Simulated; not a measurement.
# TiO2: scans of the energy surface, part 2 of 3

The task, for TiO2: break the symmetry and see whether a relaxation comes back.

DFT r2SCAN, scalar-relativistic, plane waves, PAW. The steps go on from the part before.

## 5. Relaxing from there

The input, input.yaml:

```yaml
crystal:
  lattice:
    - [2.6711600391, -2.6712510898, -0.0201684192]
    - [2.6711600391, 2.6712510898, -0.0201684192]
    - [-2.6353413721, 0.0, 4.8120473848]
  atoms:
    - { symbol: Ti, position: [0.1049634463, 0.9029770428, 0.2460629714] }
    - { symbol: Ti, position: [0.8550139547, 0.1529265344, 0.7460629714] }
    - { symbol: O, position: [0.3422875914, 0.0682724644, 0.6665131638] }
    - { symbol: O, position: [0.677723708, 0.903775747, 0.3374238648] }
    - { symbol: O, position: [0.927757291, 0.653742164, 0.8374238648] }
    - { symbol: O, position: [0.0922540084, 0.3183060474, 0.1665131638] }
basis:
  ecutwfc: 500
kpoints:
  mp_grid: { grid: [6, 6, 6] }
hamiltonian:
  xc: r2scan
scf:
  occupations: { method: gaussian, width: 0.05 }
output:
  forces: true
  stress: true
  eigenvalues: true
relax:
  adjacent_minimum: "off"
  f_tol: 0.01
  max_steps: 80
  cell: { stress_tol: 0.1 }
```

Command:

```
> dft run input.yaml --threads 1 --pin off --max-ram 2560MiB --backend cpu --events-out ev --progress --plain --runs-dir out
```

Log:

```text
Warning: RAYON_NUM_THREADS=1 ignored (pool sized by the plan → 1); use --threads N
Engine: dft, x86_64-unknown-linux-gnu
Pseudopotentials: kind: paw
Pseudopotential: Ti, paw, valence charge 12, recommended cutoff 500 eV (meta_gga), Ti.paw
Pseudopotential: O, paw, valence charge 6, recommended cutoff 500 eV (meta_gga), O.paw
Functional definition: r2SCAN
  parameter k0 = 0.174
  parameter k1 = 0.065
  parameter a1 = 4.9479
  exchange = r2scan_x(k0 = k0, k1 = k1, a1 = a1)
  correlation = r2scan_c
Crystal: 6 atoms, lattice volume = 68.387 Å³
Basis set: ecut = 500 eV, 1693 PW (Γ), exchange–correlation on 120×120×180 points (64 copies of the dense FFT grid, shifted against one another)
Bands: 30, of which v1, the nominal top of the filled ones, is band 24 counted from 1 (23 counted from 0)
Symmetry: 1 space group operations
Space group: P1 (ITA 1), of the structure as read, at distance tolerance 4.1e-5 Å
k-points: 112 of 216 (time reversal used)
Non-local potential: Ti, projectors of the file, l = 0: 3, l = 1: 2, l = 2: 3, l = 3: 1
Non-local potential: O, projectors of the file, l = 0: 2, l = 1: 2, l = 2: 1
PAW form: soft (Blöchl's): semilocal exchange-correlation on the pseudo side does not see the compensation charge
PAW frozen core: Ti, regenerated for the run's functional (the file was generated under x = pbe(κ = 0.804, μ = 0.2195149727645171), c = pbe(β = 0.06672455060314922))
PAW frozen core: O, regenerated for the run's functional (the file was generated under x = pbe(κ = 0.804, μ = 0.2195149727645171), c = pbe(β = 0.06672455060314922))
PAW one-centre angular grid: Ti, 590 points (default); XC on 160 Gauss nodes
PAW one-centre angular grid: O, 302 points (default); XC on 160 Gauss nodes
Initial density: superposition of atomic densities (neutral atoms: chi_scale 0, normalization atom), corrected by the library's trained network
Initial wavefunctions: pseudopotential atomic-orbital guess
Functional: x = r2scan, c = r2scan; τ floored in thin density (d = 2e-4 eV/Å³)
SCF iter   1: F=—  HF=-7292.364323 eV  |F-HF|=—  |Δ(HF+E_count)|=         —  Δρ=2.54e-2  dr2=5.12e-1  dr2_τ=4.14e-1  ethr=1.77e-3  ⟨swp⟩=5.9  Hψ=13945  notcnv=0
preconditioner: auto → none  [insulator: Δε(μ)=3.573 eV  Ē_g=11.021 eV  σ=0.050 eV  W_gap=1.00  n_scr=14 (ndim 8)  ℏωp=25.4 eV  f_vac=0.100  D(μ)=0.00/eV (n_scr^D=0)  ε∞_Penn≈6.3]
SCF iter   2: F=—  HF=-7292.545693 eV  |F-HF|=—  |Δ(HF+E_count)|=   1.81e-1  Δρ=3.40e-2  dr2=7.46e-1  dr2_τ=8.95e-2  ethr=1.07e-3  ⟨swp⟩=3.0  Hψ=7606  notcnv=0  defer=202
SCF iter   3: F=—  HF=-7292.403347 eV  |F-HF|=—  |Δ(HF+E_count)|=   1.42e-1  Δρ=5.96e-3  dr2=9.48e-3  dr2_τ=1.17e-3  ethr=1.07e-3  ⟨swp⟩=2.0  Hψ=4972  notcnv=0  defer=202
SCF iter   4: F=—  HF=-7292.404357 eV  |F-HF|=—  |Δ(HF+E_count)|=   1.01e-3  Δρ=1.91e-3  dr2=2.62e-3  dr2_τ=2.01e-4  ethr=1.97e-5  ⟨swp⟩=2.5  Hψ=5076  notcnv=0  defer=202
SCF iter   5: F=—  HF=-7292.403930 eV  |F-HF|=—  |Δ(HF+E_count)|=   4.27e-4  Δρ=5.37e-4  dr2=1.73e-4  dr2_τ=2.28e-5  ethr=5.45e-6  ⟨swp⟩=2.0  Hψ=4528  notcnv=0  defer=202
SCF iter   6: F=—  HF=-7292.403906 eV  |F-HF|=—  |Δ(HF+E_count)|=   2.41e-5  Δρ=2.13e-4  dr2=2.02e-5  dr2_τ=2.92e-6  ethr=3.60e-7  ⟨swp⟩=2.0  Hψ=4909  notcnv=0  defer=202
SCF iter   7: F=—  HF=-7292.403908 eV  |F-HF|=—  |Δ(HF+E_count)|=   1.45e-6  Δρ=4.99e-5  dr2=1.25e-6  dr2_τ=1.35e-7  ethr=4.21e-8  ⟨swp⟩=2.0  Hψ=4686  notcnv=0  defer=202
SCF iter   8: F=—  HF=-7292.403908 eV  |F-HF|=—  |Δ(HF+E_count)|=   1.91e-7  Δρ=3.22e-5  dr2=8.15e-7  dr2_τ=4.30e-8  ethr=2.60e-9  ⟨swp⟩=2.1  Hψ=4687  notcnv=0  defer=202
SCF iter   9: F=-7292.403908 eV  HF=-7292.403908 eV  |F-HF|=2.78e-8  |Δ(HF+E_count)|=   9.71e-8  Δρ=8.08e-6  dr2=4.23e-8  dr2_τ=1.50e-9  ethr=2.08e-10  ⟨swp⟩=8.1  Hψ=14712  notcnv=0
SCF 1 converged in 9 iterations: F = -7292.403908 eV  dr2 = 4.23e-8
relax step   1: F+E_penalty+E_count = -7292.40390760 eV  Δ(F+E_penalty+E_count) = +0.000e0 eV  max|allowed force component| = 1.554e0 eV/Å  Δτ_max = 0.0000 Å  P = +4.791 GPa  Ω = 68.387 Å³  (9 SCF iters, dr2 threshold 1.00e-7 eV, accepted)
Crystal: 6 atoms, lattice volume = 69.209 Å³
Basis set: ecut = 500 eV, 1709 PW (Γ), exchange–correlation on 120×120×180 points (64 copies of the dense FFT grid, shifted against one another)
Initial density: handed on by an earlier stage of this run
Initial wavefunctions: those handed on with the density
iter 1 solved again at ethr=1.51e-5 eV; its pass at ethr=3.10e-3 eV (dr2=7.26e-3 eV) is discarded
SCF iter   1: F=—  HF=-7292.460746 eV  |F-HF|=—  |Δ(HF+E_count)|=         —  Δρ=4.29e-3  dr2=7.25e-3  dr2_τ=1.16e-1  ethr=1.51e-5  ⟨swp⟩=1.8  Hψ=19666  notcnv=0
preconditioner: auto → Resta (q_TF=auto, 2.567 Å⁻¹)  ε∞=6.8  [insulator: Δε(μ)=3.038 eV  Ē_g=10.455 eV  σ=0.050 eV  W_gap=1.00  n_scr=18 (ndim 8)  ℏωp=25.2 eV  f_vac=0.108  D(μ)=0.00/eV (n_scr^D=0)  ε∞_Penn≈6.8]
SCF iter   2: F=—  HF=-7292.493705 eV  |F-HF|=—  |Δ(HF+E_count)|=   3.30e-2  Δρ=2.23e-3  dr2=2.05e-3  dr2_τ=1.48e-4  ethr=1.51e-5  ⟨swp⟩=2.0  Hψ=6678  notcnv=0
SCF iter   3: F=—  HF=-7292.493579 eV  |F-HF|=—  |Δ(HF+E_count)|=   1.26e-4  Δρ=1.26e-3  dr2=9.79e-4  dr2_τ=1.37e-4  ethr=4.28e-6  ⟨swp⟩=2.0  Hψ=5152  notcnv=0
SCF iter   4: F=—  HF=-7292.493429 eV  |F-HF|=—  |Δ(HF+E_count)|=   1.50e-4  Δρ=3.02e-4  dr2=6.17e-5  dr2_τ=6.09e-6  ethr=2.04e-6  ⟨swp⟩=2.0  Hψ=4423  notcnv=0
SCF iter   5: F=—  HF=-7292.493447 eV  |F-HF|=—  |Δ(HF+E_count)|=   1.76e-5  Δρ=1.13e-4  dr2=1.22e-5  dr2_τ=8.33e-7  ethr=1.28e-7  ⟨swp⟩=2.5  Hψ=5130  notcnv=0
SCF iter   6: F=—  HF=-7292.493449 eV  |F-HF|=—  |Δ(HF+E_count)|=   2.49e-6  Δρ=5.79e-5  dr2=2.13e-6  dr2_τ=2.39e-7  ethr=2.54e-8  ⟨swp⟩=2.0  Hψ=4967  notcnv=0
SCF iter   7: F=-7292.493449 eV  HF=-7292.493449 eV  |F-HF|=1.79e-7  |Δ(HF+E_count)|=   2.41e-8  Δρ=2.70e-5  dr2=4.24e-7  dr2_τ=5.54e-8  ethr=1.25e-9  ⟨swp⟩=6.0  Hψ=13986  notcnv=0
SCF 2 converged in 7 iterations: F = -7292.493449 eV  dr2 = 4.24e-7
relax step   2: F+E_penalty+E_count = -7292.49344884 eV  Δ(F+E_penalty+E_count) = -8.954e-2 eV  max|allowed force component| = 1.103e0 eV/Å  Δτ_max = 0.0231 Å  P = +1.357 GPa  Ω = 69.209 Å³  energy of the carried Pulay correction = -5.839e-4 eV  (7 SCF iters, dr2 threshold 6.00e-7 eV, accepted)
Crystal: 6 atoms, lattice volume = 68.951 Å³
Basis set: ecut = 500 eV, 1699 PW (Γ), exchange–correlation on 120×120×180 points (64 copies of the dense FFT grid, shifted against one another)
iter 1 solved again at ethr=7.28e-5 eV; its pass at ethr=3.10e-3 eV (dr2=3.50e-2 eV) is discarded
SCF iter   1: F=—  HF=-7292.501648 eV  |F-HF|=—  |Δ(HF+E_count)|=         —  Δρ=8.78e-3  dr2=3.55e-2  dr2_τ=3.80e-1  ethr=7.28e-5  ⟨swp⟩=1.1  Hψ=19451  notcnv=0
preconditioner: auto → none  [insulator: Δε(μ)=2.814 eV  Ē_g=10.386 eV  σ=0.050 eV  W_gap=1.00  n_scr=14 (ndim 8)  ℏωp=25.3 eV  f_vac=0.103  D(μ)=0.00/eV (n_scr^D=0)  ε∞_Penn≈6.9]
SCF iter   2: F=—  HF=-7292.603766 eV  |F-HF|=—  |Δ(HF+E_count)|=   1.02e-1  Δρ=6.72e-3  dr2=2.59e-2  dr2_τ=2.92e-3  ethr=7.28e-5  ⟨swp⟩=2.0  Hψ=6720  notcnv=0
SCF iter   3: F=—  HF=-7292.599989 eV  |F-HF|=—  |Δ(HF+E_count)|=   3.78e-3  Δρ=3.36e-3  dr2=5.53e-3  dr2_τ=7.58e-4  ethr=5.40e-5  ⟨swp⟩=2.0  Hψ=5483  notcnv=0
SCF iter   4: F=—  HF=-7292.599501 eV  |F-HF|=—  |Δ(HF+E_count)|=   4.88e-4  Δρ=1.54e-3  dr2=1.02e-3  dr2_τ=5.90e-5  ethr=1.15e-5  ⟨swp⟩=2.0  Hψ=3938  notcnv=0
SCF iter   5: F=—  HF=-7292.599476 eV  |F-HF|=—  |Δ(HF+E_count)|=   2.55e-5  Δρ=3.86e-4  dr2=4.86e-5  dr2_τ=5.57e-6  ethr=2.12e-6  ⟨swp⟩=2.1  Hψ=4529  notcnv=0
SCF iter   6: F=—  HF=-7292.599494 eV  |F-HF|=—  |Δ(HF+E_count)|=   1.87e-5  Δρ=1.77e-4  dr2=1.88e-5  dr2_τ=2.31e-6  ethr=1.01e-7  ⟨swp⟩=2.0  Hψ=5567  notcnv=0
SCF iter   7: F=-7292.599492 eV  HF=-7292.599492 eV  |F-HF|=3.29e-8  |Δ(HF+E_count)|=   2.75e-6  Δρ=2.76e-5  dr2=1.85e-7  dr2_τ=5.04e-8  ethr=1.25e-9  ⟨swp⟩=4.1  Hψ=15459  notcnv=0
SCF 3 converged in 7 iterations: F = -7292.599492 eV  dr2 = 1.85e-7
relax step   3: F+E_penalty+E_count = -7292.59949154 eV  Δ(F+E_penalty+E_count) = -1.060e-1 eV  max|allowed force component| = 4.908e-1 eV/Å  Δτ_max = 0.0471 Å  P = -0.456 GPa  Ω = 68.951 Å³  energy of the carried Pulay correction = -4.016e-4 eV  (7 SCF iters, dr2 threshold 6.00e-7 eV, accepted)
Crystal: 6 atoms, lattice volume = 68.606 Å³
Basis set: ecut = 500 eV, 1697 PW (Γ), exchange–correlation on 120×120×180 points (64 copies of the dense FFT grid, shifted against one another)
iter 1 solved again at ethr=1.71e-4 eV; its pass at ethr=3.10e-3 eV (dr2=8.21e-2 eV) is discarded
SCF iter   1: F=—  HF=-7292.425338 eV  |F-HF|=—  |Δ(HF+E_count)|=         —  Δρ=1.34e-2  dr2=8.19e-2  dr2_τ=9.76e-1  ethr=1.71e-4  ⟨swp⟩=1.0  Hψ=20469  notcnv=0
preconditioner: auto → none  [insulator: Δε(μ)=2.655 eV  Ē_g=10.351 eV  σ=0.050 eV  W_gap=1.00  n_scr=16 (ndim 8)  ℏωp=25.4 eV  f_vac=0.102  D(μ)=0.00/eV (n_scr^D=0)  ε∞_Penn≈7.0]
SCF iter   2: F=—  HF=-7292.665737 eV  |F-HF|=—  |Δ(HF+E_count)|=   2.40e-1  Δρ=7.79e-3  dr2=2.94e-2  dr2_τ=4.19e-3  ethr=1.71e-4  ⟨swp⟩=2.0  Hψ=6720  notcnv=0
SCF iter   3: F=—  HF=-7292.666631 eV  |F-HF|=—  |Δ(HF+E_count)|=   8.95e-4  Δρ=6.57e-3  dr2=2.68e-2  dr2_τ=3.06e-3  ethr=6.12e-5  ⟨swp⟩=2.0  Hψ=5807  notcnv=0
SCF iter   4: F=—  HF=-7292.661898 eV  |F-HF|=—  |Δ(HF+E_count)|=   4.73e-3  Δρ=1.36e-3  dr2=2.93e-4  dr2_τ=8.47e-5  ethr=5.58e-5  ⟨swp⟩=2.0  Hψ=5435  notcnv=0  defer=9
SCF iter   5: F=—  HF=-7292.662234 eV  |F-HF|=—  |Δ(HF+E_count)|=   3.36e-4  Δρ=6.00e-4  dr2=1.99e-4  dr2_τ=2.71e-5  ethr=6.11e-7  ⟨swp⟩=2.0  Hψ=5764  notcnv=0  defer=9
SCF iter   6: F=—  HF=-7292.662210 eV  |F-HF|=—  |Δ(HF+E_count)|=   2.40e-5  Δρ=2.33e-4  dr2=2.51e-5  dr2_τ=4.47e-6  ethr=4.14e-7  ⟨swp⟩=2.0  Hψ=4949  notcnv=0  defer=9
SCF iter   7: F=—  HF=-7292.662207 eV  |F-HF|=—  |Δ(HF+E_count)|=   2.54e-6  Δρ=4.56e-5  dr2=6.28e-7  dr2_τ=1.76e-7  ethr=5.23e-8  ⟨swp⟩=2.0  Hψ=4656  notcnv=0  defer=9
SCF iter   8: F=-7292.662208 eV  HF=-7292.662208 eV  |F-HF|=6.11e-8  |Δ(HF+E_count)|=   3.38e-7  Δρ=1.75e-5  dr2=1.39e-7  dr2_τ=1.93e-8  ethr=1.25e-9  ⟨swp⟩=5.5  Hψ=13180  notcnv=0
SCF 4 converged in 8 iterations: F = -7292.662208 eV  dr2 = 1.39e-7
relax step   4: F+E_penalty+E_count = -7292.66220763 eV  Δ(F+E_penalty+E_count) = -6.272e-2 eV  max|allowed force component| = 6.690e-2 eV/Å  Δτ_max = 0.0688 Å  P = -0.318 GPa  Ω = 68.606 Å³  energy of the carried Pulay correction = -1.562e-4 eV  (8 SCF iters, dr2 threshold 6.00e-7 eV, accepted)
Crystal: 6 atoms, lattice volume = 68.395 Å³
iter 1 solved again at ethr=7.54e-7 eV; its pass at ethr=3.10e-3 eV (dr2=3.62e-4 eV) is discarded
SCF iter   1: F=—  HF=-7292.662011 eV  |F-HF|=—  |Δ(HF+E_count)|=         —  Δρ=9.14e-4  dr2=3.25e-4  dr2_τ=1.02e-2  ethr=7.54e-7  ⟨swp⟩=2.1  Hψ=19009  notcnv=0
preconditioner: auto → none  [insulator: Δε(μ)=2.585 eV  Ē_g=10.319 eV  σ=0.050 eV  W_gap=1.00  n_scr=14 (ndim 8)  ℏωp=25.4 eV  f_vac=0.100  D(μ)=0.00/eV (n_scr^D=0)  ε∞_Penn≈7.1]
SCF iter   2: F=—  HF=-7292.663311 eV  |F-HF|=—  |Δ(HF+E_count)|=   1.30e-3  Δρ=4.83e-4  dr2=8.58e-5  dr2_τ=1.50e-5  ethr=6.78e-7  ⟨swp⟩=2.0  Hψ=6048  notcnv=0
SCF iter   3: F=—  HF=-7292.663328 eV  |F-HF|=—  |Δ(HF+E_count)|=   1.64e-5  Δρ=3.82e-4  dr2=9.01e-5  dr2_τ=9.45e-6  ethr=1.79e-7  ⟨swp⟩=2.0  Hψ=5152  notcnv=0
SCF iter   4: F=—  HF=-7292.663316 eV  |F-HF|=—  |Δ(HF+E_count)|=   1.21e-5  Δρ=9.67e-5  dr2=2.72e-6  dr2_τ=6.22e-7  ethr=1.79e-7  ⟨swp⟩=2.0  Hψ=4596  notcnv=0
SCF iter   5: F=-7292.663317 eV  HF=-7292.663317 eV  |F-HF|=8.32e-8  |Δ(HF+E_count)|=   1.26e-6  Δρ=3.10e-5  dr2=2.10e-7  dr2_τ=5.01e-8  ethr=1.25e-9  ⟨swp⟩=6.0  Hψ=13720  notcnv=0
SCF 5 converged in 5 iterations: F = -7292.663317 eV  dr2 = 2.10e-7
relax step   5: F+E_penalty+E_count = -7292.66331699 eV  Δ(F+E_penalty+E_count) = -1.109e-3 eV  max|allowed force component| = 8.473e-3 eV/Å  Δτ_max = 0.0070 Å  P = +0.052 GPa  Ω = 68.395 Å³  energy of the carried Pulay correction = -5.618e-6 eV  (5 SCF iters, dr2 threshold 6.00e-7 eV, accepted)
Initial wavefunctions: pseudopotential atomic-orbital guess (no wavefunctions were taken with the density)
iter 1 solved again at ethr=7.67e-9 eV; its pass at ethr=3.10e-3 eV (dr2=3.68e-6 eV) is discarded
SCF iter   1: F=—  HF=-7292.663323 eV  |F-HF|=—  |Δ(HF+E_count)|=         —  Δρ=5.33e-5  dr2=2.32e-7  dr2_τ=5.01e-8  ethr=7.67e-9  ⟨swp⟩=3.9  Hψ=24263  notcnv=0
preconditioner: auto → none  [insulator: Δε(μ)=2.583 eV  Ē_g=10.315 eV  σ=0.050 eV  W_gap=1.00  n_scr=14 (ndim 8)  ℏωp=25.4 eV  f_vac=0.101  D(μ)=0.00/eV (n_scr^D=0)  ε∞_Penn≈7.1]
SCF iter   2: F=—  HF=-7292.663323 eV  |F-HF|=—  |Δ(HF+E_count)|=   4.45e-7  Δρ=2.76e-5  dr2=1.06e-7  dr2_τ=1.74e-7  ethr=4.84e-10  ⟨swp⟩=2.0  Hψ=4711  notcnv=0
SCF iter   3: F=—  HF=-7292.663323 eV  |F-HF|=—  |Δ(HF+E_count)|=   8.27e-7  Δρ=1.68e-5  dr2=8.93e-8  dr2_τ=4.97e-8  ethr=2.21e-10  ⟨swp⟩=2.0  Hψ=5107  notcnv=0
SCF iter   4: F=—  HF=-7292.663322 eV  |F-HF|=—  |Δ(HF+E_count)|=   2.78e-7  Δρ=2.01e-6  dr2=1.76e-9  dr2_τ=3.72e-10  ethr=1.86e-10  ⟨swp⟩=2.0  Hψ=4702  notcnv=0
SCF iter   5: F=—  HF=-7292.663322 eV  |F-HF|=—  |Δ(HF+E_count)|=  6.76e-10  Δρ=1.12e-6  dr2=6.50e-10  dr2_τ=9.65e-11  ethr=3.67e-12  ⟨swp⟩=2.1  Hψ=5341  notcnv=0
SCF iter   6: F=-7292.663322 eV  HF=-7292.663322 eV  |F-HF|=8.37e-11  |Δ(HF+E_count)|=  8.19e-12  Δρ=4.92e-7  dr2=1.13e-10  dr2_τ=8.41e-12  ethr=1.00e-12  ⟨swp⟩=4.1  Hψ=10680  notcnv=0
SCF 6 converged in 6 iterations: F = -7292.663322 eV  dr2 = 1.13e-10
relax step   6: F+E_penalty+E_count = -7292.66332239 eV  Δ(F+E_penalty+E_count) = -5.404e-6 eV  max|allowed force component| = 8.559e-3 eV/Å  Δτ_max = 0.0000 Å  P = +0.035 GPa  Ω = 68.395 Å³  stress off target by 7.18e-2 GPa  SCF on the basis re-selected at this cell (its energy is not comparable with the rows above)  (6 SCF iters)
basis re-selected at this cell: Δ(F+E_penalty+E_count) = -5.404e-6 eV, ΔP = -0.017 GPa vs the last step (what re-selecting the basis moved, of the pressure what is left beyond the Pulay correction that the steps carried, after the strain that the cell walked since its last selection, with what the two solves' SCF thresholds leave and, on support functions, any second-order correction that the steps lacked; it is no measure of the basis error at this ecutwfc). This SCF's stress stands 7.18e-2 GPa from its target on what of the cell is left free (relax.cell.stress_tol is 1.00e-1 GPa) and its largest allowed force component is 8.56e-3 eV/Å (relax.f_tol is 1.00e-2 eV/Å): within both
SCF converged after 6 iterations
Free energy (F): -7292.663322 eV
Harris-Foulkes:  -7292.663322 eV  (|F-HF|=8.37e-11)
Internal energy: -7292.663322 eV  (E = F + TS)
E sigma→0 (E₀):  -7292.663322 eV
Fermi energy:    8.152919 eV
--- Per-component energies (eV) ---
  E_band       = -507.929327
  E_kinetic    = 1251.749452
  E_local      = -3571.938423  (includes V_loc(G=0)·N_el)
  E_nonlocal   = 191.967598
  E_hartree    = 1383.044819
  E_xc         = -482.720551
  E_vxc        = -693.326244  (∫ρ·V_xc dr)
  E_paw        = -2747.623553  (= ΣΔE_a)
  E_vpaw       = -498.337638  (= ΣTr[D̂ρ^β])
  E_aug_tail   = 0.004395  (compensation charges beyond the density's cutoff)
  E_vtau       = 45.862034  (kinetic-family band-sum trace: ∫τ·v_τ [+ j·A + Jᵃ·Aᵃ] dr)
  E_ewald      = -3316.512380
  E_core_change = -0.634678  (= ΣΔE_core)
  E_smearing   = -0.000000  (= −TS)
  E_closure    = -0.000000  (closes the sum)
  Σ components = -7292.663322   (vs F -7292.663322, Δ=0.00e0)
--- Forces (eV/Å), atoms counted from 1 ---
  atom   1  Ti    -0.00036473    -0.00012870    -0.00097245
  atom   2  Ti     0.00044189     0.00034702     0.00070915
  atom   3  O     -0.00004632     0.00005464     0.00826898
  atom   4  O      0.00005328    -0.00006324    -0.00835277
  atom   5  O     -0.00063268    -0.00034331    -0.00821343
  atom   6  O      0.00054771     0.00013148     0.00855868
  max |Σ_I F_I| component: 2.11e-6 eV/Å
--- Stress (GPa, compression-positive) ---
        0.027178      -0.013763       0.001827
       -0.013763       0.011135       0.015342
        0.001827       0.015342       0.067863
  P = ⅓ Tr σ = 0.0354 GPa (0.354 kbar)
--- Band table (eV; the first three rows and the last of 112) ---
  k-point 0: bands = ["-51.6883", "-51.6297", "-27.0871", "-26.8462", "-26.8462", "-26.7776", "-26.7775", "-26.6916", "-11.7606", "-10.7469", "-10.6237", "-10.2696", "2.8425", "3.0205", "3.0208", "3.3858", "4.8196", "4.8207", "4.8550", "6.0888", "6.1208", "6.1216", "6.4386", "6.4396", "9.4439", "10.1553", "11.3603", "11.3612", "11.3613", "11.3625"]
  k-point 1: bands = ["-51.6844", "-51.6336", "-27.0615", "-26.8530", "-26.8529", "-26.7708", "-26.7707", "-26.7191", "-11.6828", "-10.7511", "-10.6679", "-10.3099", "2.9263", "3.0415", "3.0417", "3.2575", "4.8252", "4.8262", "5.0784", "5.9216", "5.9411", "5.9415", "6.5856", "6.5862", "9.4887", "10.1046", "11.2199", "11.2208", "11.5043", "11.5053"]
  k-point 2: bands = ["-51.6737", "-51.6444", "-26.9908", "-26.8639", "-26.8638", "-26.7932", "-26.7597", "-26.7596", "-11.4715", "-10.9135", "-10.6362", "-10.4121", "3.0717", "3.0849", "3.0852", "3.1209", "4.8387", "4.8395", "5.3948", "5.6408", "5.7161", "5.7164", "6.7392", "6.7394", "9.6132", "9.9684", "11.1314", "11.1323", "11.5998", "11.6008"]
  k-point 111: bands = ["-51.6545", "-51.6545", "-27.0531", "-27.0528", "-26.9043", "-26.9041", "-26.7284", "-26.7282", "-10.3859", "-10.3858", "-10.0522", "-10.0521", "2.4184", "2.4189", "2.5873", "2.5878", "3.0780", "3.0782", "4.2022", "4.2055", "4.8387", "4.8418", "6.8604", "6.8608", "10.6236", "10.6246", "11.0905", "11.0938", "12.2111", "12.2115"]
--- Relaxed structure (5 steps of the walk, 5 accepted, 1 SCFs on fresh bases) ---
  F+E_penalty+E_count = -7292.66332239 eV   max|allowed force component| = 8.559e-3 eV/Å   (the final SCF, on the basis selected at the relaxed cell)
  cell:  # Å, volume = 68.3951 Å³
    - [2.670621280718847, -2.6710244718115814, -0.01974022864928672]
    - [2.670876201264222, 2.6712854094274996, -0.020538323769141834]
    - [-2.6348722760635597, -0.0008445994109981753, 4.813479436199353]
  atoms:
    - { symbol: Ti, position: [0.12505895217971744, 0.8751034617065063, 0.24998883771074953] }
    - { symbol: Ti, position: [0.8749479303247918, 0.12489065849518147, 0.7500157294492117] }
    - { symbol: O, position: [0.3321499590642188, 0.0821016631470931, 0.6643494371864195] }
    - { symbol: O, position: [0.6678495717010188, 0.9179011273813318, 0.3356507874362853] }
    - { symbol: O, position: [0.9177933390353163, 0.6677918629965915, 0.8356515239884158] }
    - { symbol: O, position: [0.0822002474949372, 0.3322112262732962, 0.16434368422891857] }
```

It took 3.1 min on 1 thread of Intel Xeon Platinum 8488C (Sapphire Rapids), shared host; peak memory 0.65 GiB.

The steps of the relaxation:

```csv
step,energy from step 1 (eV/cell),largest force component (eV/Å),pressure (GPa),volume (Å³)
1,0.0000,1.5545,4.79,68.39
2,-0.0895,1.1029,1.36,69.21
3,-0.1956,0.4908,-0.46,68.95
4,-0.2583,0.0669,-0.32,68.61
5,-0.2594,0.0085,0.05,68.40
6,-0.2594,0.0086,0.04,68.40
```

Step 1 is the start. Step 6 repeats the geometry before it on a plane-wave basis chosen anew for that cell, so its energy need not be comparable with the rows above.

|  | before | after | change |
| --- | --- | --- | --- |
| a (Å) | 3.778 | 3.777 | 0.0 % |
| b (Å) | 3.778 | 3.778 | 0.0 % |
| c (Å) | 5.486 | 5.487 | 0.0 % |
| β (°) | 110.14 | 110.12 | 0.0 % |
| volume (Å³/atom) | 11.40 | 11.40 | 0.0 % |
| shortest distance (Å) | 1.764 | 1.933 | +9.6 % |
| space group (0.01 Å) | P1 | I4_1/amd | changed |

(Continued in part 3 of 3.)
